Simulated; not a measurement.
# NdAs: a trial structure relaxed, part 2 of 2

Where does this trial cell of NdAs go when cell and atoms are let free?

DFT PBE, scalar-relativistic, plane waves, PAW; 4f electrons in the core of a trivalent norm-conserving potential. Earlier steps stand in the parts before.

## Step 4: Full relaxation

The end of the coarse run is made exact in the group found at a tolerance of 0.06 Å and reduced to its primitive cell.

input.yaml

```yaml
crystal:
  lattice:
    - [0.0, 3.0205040497, 3.0205040497]
    - [3.0205040497, 0.0, 3.0205040497]
    - [3.0205040497, 3.0205040497, 0.0]
  atoms:
    - { symbol: Nd, position: [0.0, 0.0, 0.0] }
    - { symbol: As, position: [0.5, 0.5, 0.5] }
basis:
  ecutwfc: 660
kpoints:
  mp_grid: { grid: [16, 16, 16] }
hamiltonian:
  xc: pbe
  pseudopotentials:
    kind: paw
    paw: { Nd: "pseudopotentials/pbe/nc/lanthanide_3plus/Nd.nc.paw" }
scf:
  occupations: { method: gaussian, width: 0.1 }
output:
  forces: true
  stress: true
  eigenvalues: true
relax:
  adjacent_minimum: "off"
  f_tol: 0.01
  max_steps: 80
  cell: { stress_tol: 0.05 }
```

Command:

```sh
dft run input.yaml --threads 1 --pin off --max-ram 2560MiB --backend cpu --events-out ev --progress --plain --runs-dir out
```

What it wrote:

```text
Warning: RAYON_NUM_THREADS=1 ignored (pool sized by the plan → 1); use --threads N
Nd: read from a norm-conserving record beside PAW files; such a site has no one-centre terms, and under a hybrid no exact exchange with its core (scaled_semilocal), whatever hamiltonian.pseudopotentials.frozen_core_exchange says
Engine: dft, aarch64-unknown-linux-gnu
Pseudopotentials: kind: paw
Pseudopotential: Nd, nc, valence charge 11, recommended cutoff 653.07327 eV (normal), <dir>
Pseudopotential: As, paw, valence charge 15, recommended cutoff 420 eV (normal), As.paw
Functional definition: PBE
  parameter kappa = 0.804
  parameter beta = 0.06672455060314922
  exchange = pbe_x(kappa = kappa, mu = beta*pi^2/3)
  correlation = pbe_c(beta = beta)
Crystal: 2 atoms, lattice volume = 55.115 Å³
Basis set: ecut = 660 eV, 2109 PW (Γ), exchange–correlation on 72×72×72 points (8 copies of the dense FFT grid, shifted against one another)
Bands: 17, of which v1, the nominal top of the filled ones, is band 13 counted from 1 (12 counted from 0)
Symmetry: 48 space group operations
Space group: Fm-3m (ITA 225), of the structure as read, at distance tolerance 3.8e-5 Å
k-points: 145 of 4096
Non-local potential: Nd, projectors of the file, l = 0: 2, l = 1: 2, l = 2: 2, l = 3: 1
Non-local potential: As, projectors of the file, l = 0: 2, l = 1: 2, l = 2: 3, l = 3: 1
PAW form: soft (Blöchl's): semilocal exchange-correlation on the pseudo side does not see the compensation charge
PAW one-centre angular grid: As, 590 points (default); XC on 64 Gauss nodes
Initial density: superposition of atomic densities (chi_scale 0.1, normalization cell, long waves kept (reshape's long-wave potential 0.00 eV rms))
Initial wavefunctions: pseudopotential atomic-orbital guess
Functional: x = pbe(κ = 0.804, μ = 0.2195149727645171), c = pbe(β = 0.06672455060314922)
SCF iter   1: F=—  HF=-5899.439947 eV  |F-HF|=—  |Δ(HF+E_count)|=         —  Δρ=3.43e-2  dr2=8.37e-1  ethr=3.10e-3  ⟨swp⟩=5.3  Hψ=10494  notcnv=0
preconditioner: auto → Kerker (q_TF=auto, 2.407 Å⁻¹)  [metal: Δε(μ)=0.037 eV  Ē_g=6.716 eV  σ=0.100 eV  W_gap=0.20  n_scr=14 (ndim 8)  ℏωp=14.1 eV  f_vac=0.000  D(μ)=0.37/eV (n_scr^D=0)]
SCF iter   2: F=—  HF=-5899.242902 eV  |F-HF|=—  |Δ(HF+E_count)|=   1.97e-1  Δρ=1.93e-2  dr2=2.19e-1  ethr=3.10e-3  ⟨swp⟩=2.0  Hψ=4163  notcnv=0  defer=1
SCF iter   3: F=—  HF=-5899.183623 eV  |F-HF|=—  |Δ(HF+E_count)|=   5.93e-2  Δρ=6.27e-3  dr2=1.99e-2  ethr=8.42e-4  ⟨swp⟩=3.0  Hψ=4807  notcnv=0  defer=1
SCF iter   4: F=—  HF=-5899.178490 eV  |F-HF|=—  |Δ(HF+E_count)|=   5.13e-3  Δρ=2.38e-3  dr2=5.19e-3  ethr=7.66e-5  ⟨swp⟩=2.0  Hψ=4726  notcnv=0  defer=1
SCF iter   5: F=—  HF=-5899.178711 eV  |F-HF|=—  |Δ(HF+E_count)|=   2.21e-4  Δρ=6.67e-4  dr2=3.86e-4  ethr=2.00e-5  ⟨swp⟩=2.0  Hψ=2984  notcnv=0  defer=1
SCF iter   6: F=—  HF=-5899.178822 eV  |F-HF|=—  |Δ(HF+E_count)|=   1.11e-4  Δρ=1.23e-4  dr2=1.09e-5  ethr=1.49e-6  ⟨swp⟩=2.0  Hψ=3083  notcnv=0  defer=1
SCF iter   7: F=—  HF=-5899.178824 eV  |F-HF|=—  |Δ(HF+E_count)|=   1.35e-6  Δρ=3.00e-5  dr2=5.11e-7  ethr=4.20e-8  ⟨swp⟩=2.0  Hψ=4348  notcnv=0  defer=1
SCF iter   8: F=-5899.178824 eV  HF=-5899.178824 eV  |F-HF|=5.60e-9  |Δ(HF+E_count)|=   1.55e-7  Δρ=4.96e-6  dr2=1.34e-8  ethr=3.85e-10  ⟨swp⟩=6.3  Hψ=12601  notcnv=0
SCF 1 converged in 8 iterations: F = -5899.178824 eV  dr2 = 1.34e-8
relax step   1: F+E_penalty+E_count = -5899.17882386 eV  Δ(F+E_penalty+E_count) = +0.000e0 eV  max|allowed force component| = 1.210e-29 eV/Å  Δτ_max = 0.0000 Å  P = -0.444 GPa  Ω = 55.115 Å³  (8 SCF iters, dr2 threshold 1.00e-7 eV, accepted)
Crystal: 2 atoms, lattice volume = 54.434 Å³
Basis set: ecut = 660 eV, 2085 PW (Γ), exchange–correlation on 72×72×72 points (8 copies of the dense FFT grid, shifted against one another)
Initial density: handed on by an earlier stage of this run
Initial wavefunctions: those handed on with the density
iter 1 solved again at ethr=1.75e-6 eV; its pass at ethr=3.10e-3 eV (dr2=4.56e-4 eV) is discarded
SCF iter   1: F=—  HF=-5899.178981 eV  |F-HF|=—  |Δ(HF+E_count)|=         —  Δρ=5.54e-4  dr2=3.61e-4  ethr=1.75e-6  ⟨swp⟩=2.8  Hψ=14794  notcnv=0
preconditioner: auto → Kerker (q_TF=auto, 2.412 Å⁻¹)  [metal: Δε(μ)=0.038 eV  Ē_g=7.136 eV  σ=0.100 eV  W_gap=0.21  n_scr=14 (ndim 8)  ℏωp=14.2 eV  f_vac=0.000  D(μ)=0.27/eV (n_scr^D=0)]
SCF iter   2: F=—  HF=-5899.178900 eV  |F-HF|=—  |Δ(HF+E_count)|=   8.05e-5  Δρ=3.00e-4  dr2=1.01e-4  ethr=1.39e-6  ⟨swp⟩=2.0  Hψ=2721  notcnv=0
SCF iter   3: F=—  HF=-5899.178873 eV  |F-HF|=—  |Δ(HF+E_count)|=   2.77e-5  Δρ=8.23e-5  dr2=4.07e-6  ethr=3.89e-7  ⟨swp⟩=2.6  Hψ=3881  notcnv=0
SCF iter   4: F=—  HF=-5899.178873 eV  |F-HF|=—  |Δ(HF+E_count)|=   1.57e-7  Δρ=4.06e-5  dr2=1.45e-6  ethr=1.56e-8  ⟨swp⟩=2.0  Hψ=3360  notcnv=0
SCF iter   5: F=—  HF=-5899.178873 eV  |F-HF|=—  |Δ(HF+E_count)|=   1.78e-8  Δρ=1.84e-5  dr2=2.76e-7  ethr=5.58e-9  ⟨swp⟩=2.4  Hψ=3089  notcnv=0
SCF iter   6: F=-5899.178873 eV  HF=-5899.178873 eV  |F-HF|=2.63e-10  |Δ(HF+E_count)|=   9.08e-9  Δρ=4.00e-6  dr2=1.31e-8  ethr=7.69e-10  ⟨swp⟩=4.4  Hψ=8738  notcnv=0
SCF 2 converged in 6 iterations: F = -5899.178873 eV  dr2 = 1.31e-8
relax step   2: F+E_penalty+E_count = -5899.17887260 eV  Δ(F+E_penalty+E_count) = -4.875e-5 eV  max|allowed force component| = 8.677e-30 eV/Å  Δτ_max = 0.0000 Å  P = +0.436 GPa  Ω = 54.434 Å³  energy of the carried Pulay correction = +1.346e-5 eV  (6 SCF iters, dr2 threshold 2.00e-7 eV, accepted)
Crystal: 2 atoms, lattice volume = 54.769 Å³
iter 1 solved again at ethr=4.49e-7 eV; its pass at ethr=3.10e-3 eV (dr2=1.17e-4 eV) is discarded
SCF iter   1: F=—  HF=-5899.179343 eV  |F-HF|=—  |Δ(HF+E_count)|=         —  Δρ=2.74e-4  dr2=8.91e-5  ethr=4.49e-7  ⟨swp⟩=2.8  Hψ=14604  notcnv=0
preconditioner: auto → Kerker (q_TF=auto, 2.410 Å⁻¹)  [metal: Δε(μ)=0.041 eV  Ē_g=7.124 eV  σ=0.100 eV  W_gap=0.22  n_scr=14 (ndim 8)  ℏωp=14.2 eV  f_vac=0.000  D(μ)=0.26/eV (n_scr^D=0)]
SCF iter   2: F=—  HF=-5899.179322 eV  |F-HF|=—  |Δ(HF+E_count)|=   2.01e-5  Δρ=1.47e-4  dr2=2.44e-5  ethr=3.43e-7  ⟨swp⟩=2.0  Hψ=2739  notcnv=0
SCF iter   3: F=—  HF=-5899.179316 eV  |F-HF|=—  |Δ(HF+E_count)|=   6.73e-6  Δρ=3.96e-5  dr2=9.34e-7  ethr=9.39e-8  ⟨swp⟩=2.6  Hψ=3861  notcnv=0
SCF iter   4: F=—  HF=-5899.179316 eV  |F-HF|=—  |Δ(HF+E_count)|=   3.19e-8  Δρ=1.92e-5  dr2=3.24e-7  ethr=7.69e-10  ⟨swp⟩=6.2  Hψ=11891  notcnv=0
SCF iter   5: F=-5899.179316 eV  HF=-5899.179316 eV  |F-HF|=1.07e-9  |Δ(HF+E_count)|=  7.38e-10  Δρ=6.37e-6  dr2=3.76e-8  ethr=7.69e-10  ⟨swp⟩=4.9  Hψ=8031  notcnv=0
SCF 3 converged in 5 iterations: F = -5899.179316 eV  dr2 = 3.76e-8
relax step   3: F+E_penalty+E_count = -5899.17931565 eV  Δ(F+E_penalty+E_count) = -4.430e-4 eV  max|allowed force component| = 2.892e-30 eV/Å  Δτ_max = 0.0000 Å  P = -0.004 GPa  Ω = 54.769 Å³  energy of the carried Pulay correction = +6.810e-6 eV  (5 SCF iters, dr2 threshold 2.00e-7 eV, accepted)
Initial wavefunctions: pseudopotential atomic-orbital guess (no wavefunctions were taken with the density)
iter 1 solved again at ethr=8.86e-8 eV; its pass at ethr=3.10e-3 eV (dr2=2.30e-5 eV) is discarded
SCF iter   1: F=—  HF=-5899.179310 eV  |F-HF|=—  |Δ(HF+E_count)|=         —  Δρ=6.78e-6  dr2=3.98e-8  ethr=8.86e-8  ⟨swp⟩=4.2  Hψ=18969  notcnv=0
preconditioner: auto → Kerker (q_TF=auto, 2.410 Å⁻¹)  [metal: Δε(μ)=0.040 eV  Ē_g=7.119 eV  σ=0.100 eV  W_gap=0.22  n_scr=14 (ndim 8)  ℏωp=14.2 eV  f_vac=0.000  D(μ)=0.26/eV (n_scr^D=0)]
SCF iter   2: F=—  HF=-5899.179309 eV  |F-HF|=—  |Δ(HF+E_count)|=   6.09e-7  Δρ=4.86e-6  dr2=2.10e-8  ethr=1.53e-10  ⟨swp⟩=2.8  Hψ=4523  notcnv=0
SCF iter   3: F=—  HF=-5899.179309 eV  |F-HF|=—  |Δ(HF+E_count)|=   3.28e-9  Δρ=1.25e-6  dr2=7.45e-10  ethr=8.08e-11  ⟨swp⟩=2.2  Hψ=3168  notcnv=0
SCF iter   4: F=—  HF=-5899.179309 eV  |F-HF|=—  |Δ(HF+E_count)|=  1.58e-10  Δρ=5.04e-7  dr2=5.90e-11  ethr=2.87e-12  ⟨swp⟩=2.0  Hψ=3487  notcnv=0
SCF iter   5: F=-5899.179309 eV  HF=-5899.179309 eV  |F-HF|=1.82e-12  |Δ(HF+E_count)|=  2.36e-11  Δρ=9.86e-8  dr2=3.37e-12  ethr=1.00e-12  ⟨swp⟩=6.6  Hψ=11781  notcnv=0
SCF 4 converged in 5 iterations: F = -5899.179309 eV  dr2 = 3.37e-12
relax step   4: F+E_penalty+E_count = -5899.17930894 eV  Δ(F+E_penalty+E_count) = +6.708e-6 eV  max|allowed force component| = 1.183e-30 eV/Å  Δτ_max = 0.0000 Å  P = -0.004 GPa  Ω = 54.769 Å³  stress off target by 3.92e-3 GPa  SCF on the basis re-selected at this cell (its energy is not comparable with the rows above)  (5 SCF iters)
basis re-selected at this cell: Δ(F+E_penalty+E_count) = +6.708e-6 eV, ΔP = +0.000 GPa vs the last step (what re-selecting the basis moved, of the pressure what is left beyond the Pulay correction that the steps carried, after the strain that the cell walked since its last selection, with what the two solves' SCF thresholds leave and, on support functions, any second-order correction that the steps lacked; it is no measure of the basis error at this ecutwfc). This SCF's stress stands 3.92e-3 GPa from its target on what of the cell is left free (relax.cell.stress_tol is 5.00e-2 GPa) and its largest allowed force component is 1.18e-30 eV/Å (relax.f_tol is 1.00e-2 eV/Å): within both
SCF converged after 5 iterations
Free energy (F): -5899.179309 eV
Harris-Foulkes:  -5899.179309 eV  (|F-HF|=1.82e-12)
Internal energy: -5899.177992 eV  (E = F + TS)
E sigma→0 (E₀):  -5899.178651 eV
Entropy (-TS):   -0.001317 eV (-0.658 meV/atom)
Fermi energy:    10.400784 eV
--- Per-component energies (eV) ---
  E_band       = -291.459235
  E_kinetic    = 343.361641
  E_local      = -2272.397081  (includes V_loc(G=0)·N_el)
  E_nonlocal   = -618.297739
  E_hartree    = 1142.116707
  E_xc         = -334.456871
  E_vxc        = -260.084367  (∫ρ·V_xc dr)
  E_paw        = -1835.380667  (= ΣΔE_a)
  E_vpaw       = 231.724827  (= ΣTr[D̂ρ^β])
  E_aug_tail   = -0.000004  (compensation charges beyond the density's cutoff)
  E_ewald      = -2324.123978
  E_smearing   = -0.001317  (= −TS)
  E_closure    = -0.000000  (closes the sum)
  Σ components = -5899.179309   (vs F -5899.179309, Δ=0.00e0)
--- Forces (eV/Å), atoms counted from 1 ---
  atom   1  Nd    -0.00000000     0.00000000     0.00000000
  atom   2  As     0.00000000    -0.00000000     0.00000000
  max |Σ_I F_I| component: 2.76e-30 eV/Å
--- Stress (GPa, compression-positive) ---
       -0.003925      -0.000000      -0.000000
       -0.000000      -0.003925      -0.000000
       -0.000000      -0.000000      -0.003925
  P = ⅓ Tr σ = -0.0039 GPa (-0.039 kbar)
--- Band table (eV; the first three rows and the last of 145) ---
  k-point 0: bands = ["-27.2692", "-23.9457", "-23.9457", "-23.9330", "-23.9330", "-23.9330", "-8.2697", "-8.2697", "-8.2697", "-0.0620", "10.8563", "10.8563", "10.8563", "11.6840", "11.6840", "11.6840", "12.4908"]
  k-point 1: bands = ["-27.2684", "-23.9457", "-23.9457", "-23.9330", "-23.9330", "-23.9330", "-8.2851", "-8.2706", "-8.2706", "-0.0177", "10.4265", "10.5712", "10.5712", "11.7829", "11.7829", "11.8681", "12.8125"]
  k-point 2: bands = ["-27.2662", "-23.9458", "-23.9458", "-23.9329", "-23.9329", "-23.9329", "-8.3285", "-8.2731", "-8.2731", "0.1102", "9.6682", "10.0632", "10.0632", "11.9814", "11.9814", "12.0593", "13.5245"]
  k-point 144: bands = ["-27.2442", "-23.9457", "-23.9428", "-23.9327", "-23.9327", "-23.9321", "-8.4664", "-8.4664", "-8.4010", "0.8099", "8.2842", "8.6179", "8.6179", "13.0693", "13.0693", "14.5890", "14.9766"]
--- Relaxed structure (3 steps of the walk, 3 accepted, 1 SCFs on fresh bases) ---
  F+E_penalty+E_count = -5899.17930894 eV   max|allowed force component| = 1.183e-30 eV/Å   (the final SCF, on the basis selected at the relaxed cell)
  cell:  # Å, volume = 54.7695 Å³
    - [8.916901057567282e-34, 3.0141827465686384, 3.0141827465686384]
    - [3.0141827465686384, -2.5476860164477947e-35, 3.0141827465686384]
    - [3.0141827465686384, 3.0141827465686384, 2.5476860164477946e-34]
  atoms:
    - { symbol: Nd, position: [7.438885137980388e-35, -3.188093630563968e-35, -7.438885137980871e-35] }
    - { symbol: As, position: [0.5, 0.5, 0.5] }
```

Wall time 57 s (1 thread of Arm Neoverse V1, shared host); peak memory 0.5 GiB.

Step by step:

```csv
step,energy from step 1 (eV/cell),largest force component (eV/Å),pressure (GPa),volume (Å³)
1,0.0000,0.0000,-0.44,55.11
2,0.0000,0.0000,0.44,54.43
3,-0.0005,0.0000,0.00,54.77
4,-0.0005,0.0000,0.00,54.77
```

Step 1 is the start. Step 4 repeats the geometry before it on a plane-wave basis chosen anew for that cell, so its energy need not be comparable with the rows above.

Lengths and angles in the start's conventional setting:

|  | before | after | change |
| --- | --- | --- | --- |
| a (Å) | 6.041 | 6.028 | -0.2 % |
| b (Å) | 6.041 | 6.028 | -0.2 % |
| c (Å) | 6.041 | 6.028 | -0.2 % |
| volume (Å³/atom) | 27.56 | 27.38 | -0.6 % |
| shortest distance (Å) | 3.021 | 3.014 | -0.2 % |
| space group (0.01 Å) | Fm-3m | Fm-3m | same |

Forces and stress were held to the start's 48 operations: a distortion of lower symmetry was not tested.

## Step 5: A run with other settings

input.yaml

```yaml
crystal:
  lattice:
    - [0.0, 3.0141827466, 3.0141827466]
    - [3.0141827466, 0.0, 3.0141827466]
    - [3.0141827466, 3.0141827466, 0.0]
  atoms:
    - { symbol: Nd, position: [0.0, 0.0, 0.0] }
    - { symbol: As, position: [0.5, 0.5, 0.5] }
kpoints:
  mp_grid: { grid: [16, 16, 16] }
hamiltonian:
  xc: pbe
  pseudopotentials:
    kind: paw
    paw: { Nd: "pseudopotentials/pbe/nc/lanthanide_3plus/Nd.nc.paw" }
  hubbard: { sites: [{ species: Nd, l: f, u_eff: 5.0 }], double_counting: amf }
scf:
  occupations: { method: cold, width: 0.001 }
  convergence: { dr2_threshold: 0.0001 }
output:
  forces: true
  eigenvalues: true
  stress: true
```

Command:

```sh
dft run input.yaml --threads 1 --pin off --max-ram 2560MiB --backend cpu --events-out ev --progress --plain --runs-dir out
```

What it wrote:

```text
Error: inconsistent input (hamiltonian.hubbard.sites[].l, hamiltonian.hubbard.sites[].shell): hamiltonian.hubbard: the Nd pseudopotential carries no l=3 pseudo-atomic shell — pick an l its table provides
```

Wall time 0.07 s (1 thread of Arm Neoverse V1, shared host); peak memory 0.071 GiB.

## Step 6: Diagnosis

Nothing was computed: the input was turned down at the start. Its message: «inconsistent input (hamiltonian.hubbard.sites[].l, hamiltonian.hubbard.sites[].shell): hamiltonian.hubbard: the Nd pseudopotential carries no l=3 pseudo-atomic shell — pick an l its table provides»

In the input, hamiltonian.hubbard.sites is [{species: Nd, l: f, u_eff: 5.0}]. The Hubbard term names a species or shell that the system's potentials don't have.

Fix: delete hamiltonian.hubbard.sites.

## Step 7: Results

The summary covers parts 1 to 2. Changes of volume or cell count from the first structure of part 1.

```
                              quantity                                                                      value
symmetry at the end (tolerance 0.05 Å)                                                space group Fm-3m (No. 225)
                     conventional cell  a = 6.028 Å, b = 6.028 Å, c = 6.028 Å, α = 90.00°, β = 90.00°, γ = 90.00°
                                volume                                                              27.38 Å³/atom
              energy over the elements                                                              -1.53 eV/atom
                       gap on the mesh                                                               none (metal)
```

The space group Fm-3m (No. 225) is kept, and the volume per atom shrinks by 6.7 % from the first guess. A negative formation energy is needed for stability but isn't enough; other structures and compounds were not set against it here. No finished test with a distortion of lower symmetry is shown, so the end may be a saddle point. The runs treat Nd without spin-orbit coupling. The lanthanide's 4f electrons sit in the core of its potential, so it is trivalent by construction and shows no f bands or moments.
